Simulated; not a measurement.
# Ce2ThO6 (Immm): the equilibrium volume, part 2 of 4

At what volume is Ce2ThO6 (Immm) free of pressure?

DFT PBEsol, scalar-relativistic, plane waves, PAW. The steps go on from the part before.

### 4 Stepping to 14.402 Å³/atom, shape and atoms relaxed (PBEsol, 6×6×6 mesh)

input.yaml reads:

```yaml
crystal:
  lattice:
    - [-1.9713593066, 2.785166947, 5.9019156289]
    - [1.9713593066, -2.785166947, 5.9019156289]
    - [1.9713593066, 2.785166947, -5.9019156289]
  atoms:
    - { symbol: Ce, position: [0.6679356423, 0.6679356423, 0.0] }
    - { symbol: Ce, position: [0.3320643577, 0.3320643577, 0.0] }
    - { symbol: O, position: [0.7475178952, 0.5, 0.2475178952] }
    - { symbol: O, position: [0.4193504779, 0.1682188529, 0.251131625] }
    - { symbol: O, position: [0.0829127721, 0.8317811471, 0.251131625] }
    - { symbol: O, position: [0.2524821048, 0.5, 0.7524821048] }
    - { symbol: O, position: [0.9170872279, 0.1682188529, 0.748868375] }
    - { symbol: O, position: [0.5806495221, 0.8317811471, 0.748868375] }
    - { symbol: Th, position: [0.0, 0.0, 0.0] }
basis:
  ecutwfc: 420
  ecutrho_ratio: 4
kpoints:
  mp_grid: { grid: [6, 6, 6] }
hamiltonian:
  xc: pbesol
scf:
  occupations: { method: gaussian, width: 0.05 }
output:
  forces: true
  stress: true
  eigenvalues: true
relax:
  f_tol: 0.04
  max_steps: 40
  cell: { stress_tol: 0.4, fix: [volume] }
```

Run with:

```
> dft run input.yaml --threads 8 --pin off --max-ram 12288MiB --backend cpu --events-out ev --progress --plain --runs-dir out
```

Standard output:

```text
Warning: RAYON_NUM_THREADS=8 ignored (pool sized by the plan → 8); use --threads N
basis.fft_grid_basis auto: the FFT boxes are laid along the combinations [[1, 0, 1], [0, 1, 1], [0, 0, 1]] of the cell's own vectors, 5.570, 3.943 and 6.817 Å long. The dense box has 40×27×48 points. Along the cell's own vectors, as sized, it would have 48×48×48, 2.13 times as many. Of the 8 symmetry operations that the crystal satisfies within crystal.symmetry.tolerance (time reversal apart; of a slab, those that keep its plane) the dense box along the cell's own vectors carries 8, and the one as laid loses 6 of those. basis.fft_grid_basis: typed keeps the cell's own vectors: state it where this run's energies or levels are differenced outside the engine with another run's, or held beside a run that keeps those vectors.
band count auto-derived: 55 (N_el = 72.0; filled up to band 36; 45 by the electrons, moments and atoms)
[... 8 set-up lines as earlier in the session ...]
Crystal: 9 atoms, lattice volume = 129.619 Å³
Basis set: ecut = 420 eV, 2581 PW (Γ), FFT grids on a1+a3, a2+a3, a3, exchange–correlation on 80×54×96 points (8 copies of the dense FFT grid, shifted against one another)
Bands: 55, of which v1, the nominal top of the filled ones, is band 36 counted from 1 (35 counted from 0)
[... 2 set-up lines as earlier in the session ...]
k-points: 46 of 216
[... 13 set-up lines as earlier in the session ...]
SCF iter   1: F=—  HF=-29408.168056 eV  |F-HF|=—  |Δ(HF+E_count)|=         —  Δρ=1.84e-2  dr2=3.88e-1  ethr=1.77e-3  ⟨swp⟩=5.6  Hψ=10167  notcnv=0  defer=10
preconditioner: auto → Resta (q_TF=auto, 2.474 Å⁻¹)  ε∞=7.1  [insulator: Δε(μ)=1.650 eV  Ē_g=10.736 eV  σ=0.050 eV  W_gap=1.00  n_scr=34 (ndim 8)  ℏωp=26.5 eV  f_vac=0.038  D(μ)=0.00/eV (n_scr^D=0)  ε∞_Penn≈7.1]
SCF iter   2: F=—  HF=-29408.156848 eV  |F-HF|=—  |Δ(HF+E_count)|=   1.12e-2  Δρ=1.75e-2  dr2=4.68e-1  ethr=5.38e-4  ⟨swp⟩=2.1  Hψ=4536  notcnv=0  defer=271
SCF iter   3: F=—  HF=-29408.101195 eV  |F-HF|=—  |Δ(HF+E_count)|=   5.57e-2  Δρ=3.43e-3  dr2=1.24e-2  ethr=5.38e-4  ⟨swp⟩=3.6  Hψ=3916  notcnv=0  defer=271
SCF iter   4: F=—  HF=-29408.099913 eV  |F-HF|=—  |Δ(HF+E_count)|=   1.28e-3  Δρ=1.29e-3  dr2=1.27e-3  ethr=1.72e-5  ⟨swp⟩=2.0  Hψ=3646  notcnv=0  defer=271
SCF iter   5: F=—  HF=-29408.100187 eV  |F-HF|=—  |Δ(HF+E_count)|=   2.75e-4  Δρ=6.80e-4  dr2=5.01e-4  ethr=1.77e-6  ⟨swp⟩=2.0  Hψ=3292  notcnv=0  defer=271
SCF iter   6: F=—  HF=-29408.100126 eV  |F-HF|=—  |Δ(HF+E_count)|=   6.16e-5  Δρ=1.15e-4  dr2=1.72e-5  ethr=6.96e-7  ⟨swp⟩=2.0  Hψ=3141  notcnv=0  defer=271
SCF iter   7: F=—  HF=-29408.100179 eV  |F-HF|=—  |Δ(HF+E_count)|=   5.31e-5  Δρ=6.27e-5  dr2=5.67e-6  ethr=2.38e-8  ⟨swp⟩=2.5  Hψ=3975  notcnv=0  defer=271
SCF iter   8: F=—  HF=-29408.100179 eV  |F-HF|=—  |Δ(HF+E_count)|=   8.72e-8  Δρ=1.28e-5  dr2=3.05e-7  ethr=7.88e-9  ⟨swp⟩=1.4  Hψ=2322  notcnv=0  defer=271
SCF iter   9: F=-29408.100179 eV  HF=-29408.100179 eV  |F-HF|=8.65e-9  |Δ(HF+E_count)|=   1.24e-7  Δρ=2.41e-6  dr2=1.21e-8  ethr=1.39e-10  ⟨swp⟩=11.7  Hψ=12233  notcnv=0
SCF 1 converged in 9 iterations: F = -29408.100179 eV  dr2 = 1.21e-8
relax step   1: F+E_penalty+E_count = -29408.10017894 eV  Δ(F+E_penalty+E_count) = +0.000e0 eV  max|allowed force component| = 9.356e-2 eV/Å  Δτ_max = 0.0000 Å  P = -10.632 GPa  Ω = 129.619 Å³  fix = [volume]  reactions: volume -10.632 GPa  (9 SCF iters, dr2 threshold 1.00e-7 eV, accepted)
[... 13 lines left out ...]
relax step   2: F+E_penalty+E_count = -29408.09750292 eV  Δ(F+E_penalty+E_count) = +2.676e-3 eV  max|allowed force component| = 1.641e-1 eV/Å  Δτ_max = 0.0152 Å  P = -10.782 GPa  Ω = 129.619 Å³  energy of the carried Pulay correction = -7.722e-17 eV  fix = [volume]  (7 SCF iters, dr2 threshold 5.47e-7 eV, rejected (line search))
[... 12 lines left out ...]
relax step   3: F+E_penalty+E_count = -29408.10159276 eV  Δ(F+E_penalty+E_count) = -1.414e-3 eV  max|allowed force component| = 4.906e-3 eV/Å  Δτ_max = 0.0057 Å  P = -10.694 GPa  Ω = 129.619 Å³  energy of the carried Pulay correction = -2.317e-16 eV  fix = [volume]  reactions: volume -10.694 GPa  (8 SCF iters, accepted)
[... 8 lines left out ...]
relax step   4: F+E_penalty+E_count = -29408.10160174 eV  Δ(F+E_penalty+E_count) = -8.979e-6 eV  max|allowed force component| = 4.903e-3 eV/Å  Δτ_max = 0.0000 Å  P = -10.694 GPa  Ω = 129.619 Å³  fix = [volume]  reactions: volume -10.694 GPa  stress off target by 6.39e-2 GPa on what of the cell is left free  SCF on the basis re-selected at this cell (its energy is not comparable with the rows above)  (3 SCF iters)
basis re-selected at this cell: Δ(F+E_penalty+E_count) = -8.979e-6 eV, ΔP = -0.000 GPa vs the last step (what re-selecting the basis moved, of the pressure what is left beyond the Pulay correction that the steps carried, after the strain that the cell walked since its last selection, with what the two solves' SCF thresholds leave and, on support functions, any second-order correction that the steps lacked; it is no measure of the basis error at this ecutwfc). This SCF's stress stands 6.39e-2 GPa from its target on what of the cell is left free (relax.cell.stress_tol is 4.00e-1 GPa) and its largest allowed force component is 4.90e-3 eV/Å (relax.f_tol is 4.00e-2 eV/Å): within both
SCF converged after 3 iterations
Free energy (F): -29408.101602 eV
Harris-Foulkes:  -29408.101602 eV  (|F-HF|=2.15e-10)
Internal energy: -29408.101602 eV  (E = F + TS)
E sigma→0 (E₀):  -29408.101602 eV
Fermi energy:    11.243760 eV
--- Per-component energies (eV) ---
  E_band       = 31.117947
  E_kinetic    = 2040.644482
  E_local      = -2907.337131  (includes V_loc(G=0)·N_el)
  E_nonlocal   = 326.077907
  E_hartree    = 1001.318132
  E_xc         = -1281.630951
  E_vxc        = -1251.884405  (∫ρ·V_xc dr)
  E_paw        = -23548.724256  (= ΣΔE_a)
  E_vpaw       = -179.033840  (= ΣTr[D̂ρ^β])
  E_aug_tail   = 0.014304  (compensation charges beyond the density's cutoff)
  E_ewald      = -5039.265735
  E_core_change = 0.801647  (= ΣΔE_core)
  E_smearing   = -0.000000  (= −TS)
  E_closure    = 0.000000  (closes the sum)
  Σ components = -29408.101602   (vs F -29408.101602, Δ=0.00e0)
--- Forces (eV/Å), atoms counted from 1 ---
  atom   1  Ce     0.00000000     0.00000000     0.00403898
  atom   2  Ce     0.00000000     0.00000000    -0.00403898
  atom   3  O      0.00000000    -0.00181513     0.00000000
  atom   4  O      0.00000000    -0.00490329    -0.00070433
  atom   5  O      0.00000000    -0.00490329     0.00070433
  atom   6  O      0.00000000     0.00181513     0.00000000
  atom   7  O      0.00000000     0.00490329    -0.00070433
  atom   8  O      0.00000000     0.00490329     0.00070433
  atom   9  Th     0.00000000     0.00000000    -0.00000000
  max |Σ_I F_I| component: 8.67e-19 eV/Å
--- Stress (GPa, compression-positive) ---
      -10.647418       0.000000       0.000000
        0.000000     -10.757669       0.000000
        0.000000       0.000000     -10.676133
  P = ⅓ Tr σ = -10.6937 GPa (-106.937 kbar)
--- Band table (eV; the first three rows and the last of 46) ---
  k-point 0: bands = ["-25.9458", "-22.1391", "-22.0172", "-7.3695", "-7.2808", "-7.0688", "-7.0010", "-5.8317", "-4.8496", "-4.8158", "-4.6366", "-4.2950", "-4.2761", "-3.8879", "-3.2495", "-2.7210", "-2.5479", "-1.9765", "6.7411", "6.7438", "6.7473", "7.4378", "7.6535", "8.3231", "8.4931", "8.6191", "8.7528", "8.9791", "9.1653", "9.5138", "9.5257", "9.7870", "9.7888", "9.7907", "10.1565", "10.2863", "12.1360", "12.2479", "12.3129", "12.3386", "12.3550", "12.3648", "12.3703", "12.4363", "12.5506", "12.6304", "12.7006", "12.7256", "12.7467", "13.0753", "15.2400", "16.1282", "16.1908", "16.2193", "16.2555"]
[... 3 lines left out ...]
--- Relaxed structure (3 steps of the walk, 2 accepted, 1 SCFs on fresh bases) ---
  F+E_penalty+E_count = -29408.10160174 eV   max|allowed force component| = 4.903e-3 eV/Å   (the final SCF, on the basis selected at the relaxed cell)
  cell:  # Å, volume = 129.6194 Å³
    - [-1.9717339824216262, 2.7850593842184943, 5.90102202284313]
    - [1.9717339824216262, -2.7850593842184943, 5.90102202284313]
    - [1.9717339824216262, 2.7850593842184943, -5.90102202284313]
  atoms:
    - { symbol: Ce, position: [0.6678987130199459, 0.6678987130199459, 3.8017956096203767e-34] }
    - { symbol: Ce, position: [0.332101286980054, 0.332101286980054, 1.901768678727828e-34] }
    - { symbol: O, position: [0.7465793204445739, 0.49999999999999983, 0.2465793204445741] }
    - { symbol: O, position: [0.4202945728953684, 0.168628171635672, 0.2516664012596964] }
    - { symbol: O, position: [0.08303822962402449, 0.8313718283643278, 0.2516664012596965] }
    - { symbol: O, position: [0.25342067955542585, 0.5, 0.7534206795554257] }
    - { symbol: O, position: [0.9169617703759756, 0.16862817163567195, 0.7483335987403036] }
    - { symbol: O, position: [0.5797054271046314, 0.8313718283643277, 0.7483335987403035] }
    - { symbol: Th, position: [-1.05036287261968e-70, -1.0802055792807173e-35, -1.0802055792807173e-35] }
```

Run time: 22 s. Hardware: 8 threads of Arm Neoverse N1, shared host; peak memory 0.84 GiB.

How the relaxation went:

```
step  energy from step 1 (meV/atom)  largest force component (eV/Å)  pressure (GPa)  volume (Å³/atom)
   1                            0.0                           0.094          -10.63            14.402
   2                            0.3                           0.164          -10.78            14.402
   3                           -0.2                           0.005          -10.69            14.402
   4                           -0.2                           0.005          -10.69            14.402
```

Step 1 is the start. Step 2 was tried and not accepted. Step 4 repeats the geometry before it on a plane-wave basis chosen anew for the final cell, which leaves the energy as it was. The run keeps the 8 symmetry operations that it found, so it can't reach a distortion that breaks them.

In short: volume 14.402 Å³/atom, pressure -10.69 GPa, mesh gap 1.77 eV.

### 5 Next volume: 13.682 Å³/atom, shape and atoms relaxed (PBEsol, 6×6×6 mesh)

input.yaml reads:

```yaml
crystal:
  lattice:
    - [-1.938308305, 2.7378458669, 5.8009853748]
    - [1.938308305, -2.7378458669, 5.8009853748]
    - [1.938308305, 2.7378458669, -5.8009853748]
  atoms:
    - { symbol: Ce, position: [0.667898713, 0.667898713, 0.0] }
    - { symbol: Ce, position: [0.332101287, 0.332101287, 0.0] }
    - { symbol: O, position: [0.7465793204, 0.5, 0.2465793204] }
    - { symbol: O, position: [0.4202945729, 0.1686281716, 0.2516664013] }
    - { symbol: O, position: [0.0830382296, 0.8313718284, 0.2516664013] }
    - { symbol: O, position: [0.2534206796, 0.5, 0.7534206796] }
    - { symbol: O, position: [0.9169617704, 0.1686281716, 0.7483335987] }
    - { symbol: O, position: [0.5797054271, 0.8313718284, 0.7483335987] }
    - { symbol: Th, position: [0.0, 0.0, 0.0] }
basis:
  ecutwfc: 420
  ecutrho_ratio: 4
kpoints:
  mp_grid: { grid: [6, 6, 6] }
hamiltonian:
  xc: pbesol
scf:
  occupations: { method: gaussian, width: 0.05 }
output:
  forces: true
  stress: true
  eigenvalues: true
relax:
  f_tol: 0.04
  max_steps: 40
  cell: { stress_tol: 0.4, fix: [volume] }
```

Run with:

```
> dft run input.yaml --threads 8 --pin off --max-ram 12288MiB --backend cpu --events-out ev --progress --plain --runs-dir out
```

Standard output:

```text
Warning: RAYON_NUM_THREADS=8 ignored (pool sized by the plan → 8); use --threads N
basis.fft_grid_basis auto: the FFT boxes are laid along the combinations [[1, 0, 1], [0, 1, 1], [0, 0, 1]] of the cell's own vectors, 5.476, 3.877 and 6.701 Å long. The dense box has 40×27×45 points. Along the cell's own vectors, as sized, it would have 45×45×45, 1.88 times as many. Of the 8 symmetry operations that the crystal satisfies within crystal.symmetry.tolerance (time reversal apart; of a slab, those that keep its plane) the dense box along the cell's own vectors carries 8, and the one as laid loses 6 of those. basis.fft_grid_basis: typed keeps the cell's own vectors: state it where this run's energies or levels are differenced outside the engine with another run's, or held beside a run that keeps those vectors.
band count auto-derived: 55 (N_el = 72.0; filled up to band 36; 45 by the electrons, moments and atoms)
[... 8 set-up lines as earlier in the session ...]
Crystal: 9 atoms, lattice volume = 123.138 Å³
Basis set: ecut = 420 eV, 2405 PW (Γ), FFT grids on a1+a3, a2+a3, a3, exchange–correlation on 80×54×90 points (8 copies of the dense FFT grid, shifted against one another)
Bands: 55, of which v1, the nominal top of the filled ones, is band 36 counted from 1 (35 counted from 0)
[... 1 set-up line as earlier in the session ...]
Space group: Immm (ITA 71), of the structure as read, at distance tolerance 5.0e-5 Å
k-points: 46 of 216
[... 13 set-up lines as earlier in the session ...]
SCF iter   1: F=—  HF=-29408.439803 eV  |F-HF|=—  |Δ(HF+E_count)|=         —  Δρ=1.90e-2  dr2=3.96e-1  ethr=1.77e-3  ⟨swp⟩=5.7  Hψ=10494  notcnv=0  defer=9
preconditioner: auto → Resta (q_TF=auto, 2.495 Å⁻¹)  ε∞=7.1  [insulator: Δε(μ)=1.785 eV  Ē_g=10.983 eV  σ=0.050 eV  W_gap=1.00  n_scr=34 (ndim 8)  ℏωp=27.2 eV  f_vac=0.032  D(μ)=0.00/eV (n_scr^D=0)  ε∞_Penn≈7.1]
SCF iter   2: F=—  HF=-29408.422057 eV  |F-HF|=—  |Δ(HF+E_count)|=   1.77e-2  Δρ=1.66e-2  dr2=3.95e-1  ethr=5.49e-4  ⟨swp⟩=2.8  Hψ=4609  notcnv=0  defer=319
SCF iter   3: F=—  HF=-29408.371432 eV  |F-HF|=—  |Δ(HF+E_count)|=   5.06e-2  Δρ=2.99e-3  dr2=8.18e-3  ethr=5.48e-4  ⟨swp⟩=3.2  Hψ=3636  notcnv=0  defer=319
SCF iter   4: F=—  HF=-29408.370392 eV  |F-HF|=—  |Δ(HF+E_count)|=   1.04e-3  Δρ=1.23e-3  dr2=1.00e-3  ethr=1.14e-5  ⟨swp⟩=2.0  Hψ=4014  notcnv=0  defer=319
SCF iter   5: F=—  HF=-29408.370627 eV  |F-HF|=—  |Δ(HF+E_count)|=   2.35e-4  Δρ=6.04e-4  dr2=3.55e-4  ethr=1.39e-6  ⟨swp⟩=2.0  Hψ=3210  notcnv=0  defer=319
SCF iter   6: F=—  HF=-29408.370587 eV  |F-HF|=—  |Δ(HF+E_count)|=   4.01e-5  Δρ=1.23e-4  dr2=1.80e-5  ethr=4.93e-7  ⟨swp⟩=2.0  Hψ=3082  notcnv=0  defer=319
SCF iter   7: F=—  HF=-29408.370613 eV  |F-HF|=—  |Δ(HF+E_count)|=   2.59e-5  Δρ=6.81e-5  dr2=6.01e-6  ethr=2.49e-8  ⟨swp⟩=2.5  Hψ=3985  notcnv=0  defer=319
SCF iter   8: F=—  HF=-29408.370613 eV  |F-HF|=—  |Δ(HF+E_count)|=   1.26e-7  Δρ=1.96e-5  dr2=4.80e-7  ethr=8.34e-9  ⟨swp⟩=1.8  Hψ=2327  notcnv=0  defer=319
SCF iter   9: F=-29408.370613 eV  HF=-29408.370613 eV  |F-HF|=1.44e-8  |Δ(HF+E_count)|=   3.40e-8  Δρ=4.03e-6  dr2=2.81e-8  ethr=1.39e-10  ⟨swp⟩=11.7  Hψ=12142  notcnv=0
SCF 1 converged in 9 iterations: F = -29408.370613 eV  dr2 = 2.81e-8
relax step   1: F+E_penalty+E_count = -29408.37061254 eV  Δ(F+E_penalty+E_count) = +0.000e0 eV  max|allowed force component| = 1.016e-1 eV/Å  Δτ_max = 0.0000 Å  P = -2.213 GPa  Ω = 123.138 Å³  fix = [volume]  reactions: volume -2.213 GPa  (9 SCF iters, dr2 threshold 1.00e-7 eV, accepted)
[... 13 lines left out ...]
relax step   2: F+E_penalty+E_count = -29408.36903564 eV  Δ(F+E_penalty+E_count) = +1.577e-3 eV  max|allowed force component| = 1.624e-1 eV/Å  Δτ_max = 0.0150 Å  P = -2.335 GPa  Ω = 123.138 Å³  energy of the carried Pulay correction = +2.480e-14 eV  fix = [volume]  (7 SCF iters, dr2 threshold 6.45e-7 eV, rejected (line search))
[... 11 lines left out ...]
relax step   3: F+E_penalty+E_count = -29408.37165400 eV  Δ(F+E_penalty+E_count) = -1.041e-3 eV  max|allowed force component| = 7.333e-3 eV/Å  Δτ_max = 0.0055 Å  P = -2.266 GPa  Ω = 123.138 Å³  fix = [volume]  reactions: volume -2.266 GPa  (8 SCF iters, accepted)
[... 8 lines left out ...]
relax step   4: F+E_penalty+E_count = -29408.37161309 eV  Δ(F+E_penalty+E_count) = +4.091e-5 eV  max|allowed force component| = 7.331e-3 eV/Å  Δτ_max = 0.0000 Å  P = -2.266 GPa  Ω = 123.138 Å³  fix = [volume]  reactions: volume -2.266 GPa  stress off target by 2.06e-2 GPa on what of the cell is left free  SCF on the basis re-selected at this cell (its energy is not comparable with the rows above)  (3 SCF iters)
basis re-selected at this cell: Δ(F+E_penalty+E_count) = +4.091e-5 eV, ΔP = -0.000 GPa vs the last step (what re-selecting the basis moved, of the pressure what is left beyond the Pulay correction that the steps carried, after the strain that the cell walked since its last selection, with what the two solves' SCF thresholds leave and, on support functions, any second-order correction that the steps lacked; it is no measure of the basis error at this ecutwfc). This SCF's stress stands 2.06e-2 GPa from its target on what of the cell is left free (relax.cell.stress_tol is 4.00e-1 GPa) and its largest allowed force component is 7.33e-3 eV/Å (relax.f_tol is 4.00e-2 eV/Å): within both
SCF converged after 3 iterations
Free energy (F): -29408.371613 eV
Harris-Foulkes:  -29408.371613 eV  (|F-HF|=2.76e-10)
Internal energy: -29408.371613 eV  (E = F + TS)
E sigma→0 (E₀):  -29408.371613 eV
Fermi energy:    12.142283 eV
--- Per-component energies (eV) ---
  E_band       = 86.887096
  E_kinetic    = 2054.510866
  E_local      = -2799.607547  (includes V_loc(G=0)·N_el)
  E_nonlocal   = 324.837293
  E_hartree    = 972.209740
  E_xc         = -1286.238065
  E_vxc        = -1257.960798  (∫ρ·V_xc dr)
  E_paw        = -23548.910027  (= ΣΔE_a)
  E_vpaw       = -179.327053  (= ΣTr[D̂ρ^β])
  E_aug_tail   = 0.014477  (compensation charges beyond the density's cutoff)
  E_ewald      = -5125.989997
  E_core_change = 0.801647  (= ΣΔE_core)
  E_smearing   = -0.000000  (= −TS)
  E_closure    = 0.000000  (closes the sum)
  Σ components = -29408.371613   (vs F -29408.371613, Δ=0.00e0)
--- Forces (eV/Å), atoms counted from 1 ---
  atom   1  Ce     0.00000000     0.00000000    -0.00308635
  atom   2  Ce     0.00000000     0.00000000     0.00308635
  atom   3  O      0.00000000    -0.00284829    -0.00000000
  atom   4  O      0.00000000     0.00215314    -0.00733083
  atom   5  O      0.00000000     0.00215314     0.00733083
  atom   6  O      0.00000000     0.00284829     0.00000000
  atom   7  O      0.00000000    -0.00215314    -0.00733083
  atom   8  O      0.00000000    -0.00215314     0.00733083
  atom   9  Th     0.00000000     0.00000000    -0.00000000
  max |Σ_I F_I| component: 2.60e-18 eV/Å
--- Stress (GPa, compression-positive) ---
       -2.268265      -0.000000       0.000000
       -0.000000      -2.284371      -0.000000
        0.000000      -0.000000      -2.245407
  P = ⅓ Tr σ = -2.2660 GPa (-22.660 kbar)
--- Band table (eV; the first three rows and the last of 46) ---
  k-point 0: bands = ["-24.8933", "-21.1974", "-21.0395", "-6.8314", "-6.7405", "-6.5231", "-6.4267", "-5.1615", "-4.1650", "-3.9224", "-3.7111", "-3.3158", "-3.3030", "-2.9023", "-2.2856", "-1.7472", "-1.4849", "-0.8819", "7.2643", "7.2683", "7.2718", "8.0957", "8.3230", "9.0395", "9.2351", "9.2556", "9.3927", "9.7477", "9.9415", "10.2251", "10.2272", "10.5163", "10.5171", "10.5173", "10.9488", "11.1020", "13.1113", "13.2465", "13.3135", "13.3432", "13.3686", "13.3731", "13.3824", "13.4554", "13.5803", "13.6484", "13.7410", "13.7635", "13.7927", "14.1341", "16.1475", "17.0900", "17.1553", "17.1911", "17.2693"]
[... 3 lines left out ...]
--- Relaxed structure (3 steps of the walk, 2 accepted, 1 SCFs on fresh bases) ---
  F+E_penalty+E_count = -29408.37161309 eV   max|allowed force component| = 7.331e-3 eV/Å   (the final SCF, on the basis selected at the relaxed cell)
  cell:  # Å, volume = 123.1384 Å³
    - [-1.938407226814675, 2.7374684579209974, 5.801489064624884]
    - [1.938407226814675, -2.7374684579209974, 5.801489064624884]
    - [1.938407226814675, 2.7374684579209974, -5.801489064624884]
  atoms:
    - { symbol: Ce, position: [0.6678644667365745, 0.6678644667365745, -8.800123448172547e-21] }
    - { symbol: Ce, position: [0.33213553326342554, 0.33213553326342554, -8.800123448172547e-21] }
    - { symbol: O, position: [0.7455826844143936, 0.5, 0.2455826844143936] }
    - { symbol: O, position: [0.4210098382389642, 0.1688469252537153, 0.25216291298524884] }
    - { symbol: O, position: [0.08331598773153359, 0.8311530747462846, 0.25216291298524895] }
    - { symbol: O, position: [0.2544173155856063, 0.5, 0.7544173155856064] }
    - { symbol: O, position: [0.9166840122684663, 0.16884692525371534, 0.7478370870147509] }
    - { symbol: O, position: [0.5789901617610358, 0.8311530747462846, 0.7478370870147512] }
    - { symbol: Th, position: [-1.295344914270934e-20, -4.153325694536793e-21, -8.800123448172547e-21] }
```

It took 21 s on 8 threads of Arm Neoverse N1, shared host; peak memory 0.82 GiB.

Step by step:

```
step  energy from step 1 (meV/atom)  largest force component (eV/Å)  pressure (GPa)  volume (Å³/atom)
   1                            0.0                           0.102           -2.21            13.682
   2                            0.2                           0.162           -2.34            13.682
   3                           -0.1                           0.007           -2.27            13.682
   4                           -0.1                           0.007           -2.27            13.682
```

Step 1 is the start. Step 2 was tried and not accepted. Step 4 repeats the geometry before it on a plane-wave basis chosen anew for the final cell, which leaves the energy as it was. The run keeps the 8 symmetry operations that it found, so it can't reach a distortion that breaks them.

Result: volume 13.682 Å³/atom, pressure -2.27 GPa, mesh gap 1.92 eV.

(Part 2 of 4 ends here.)
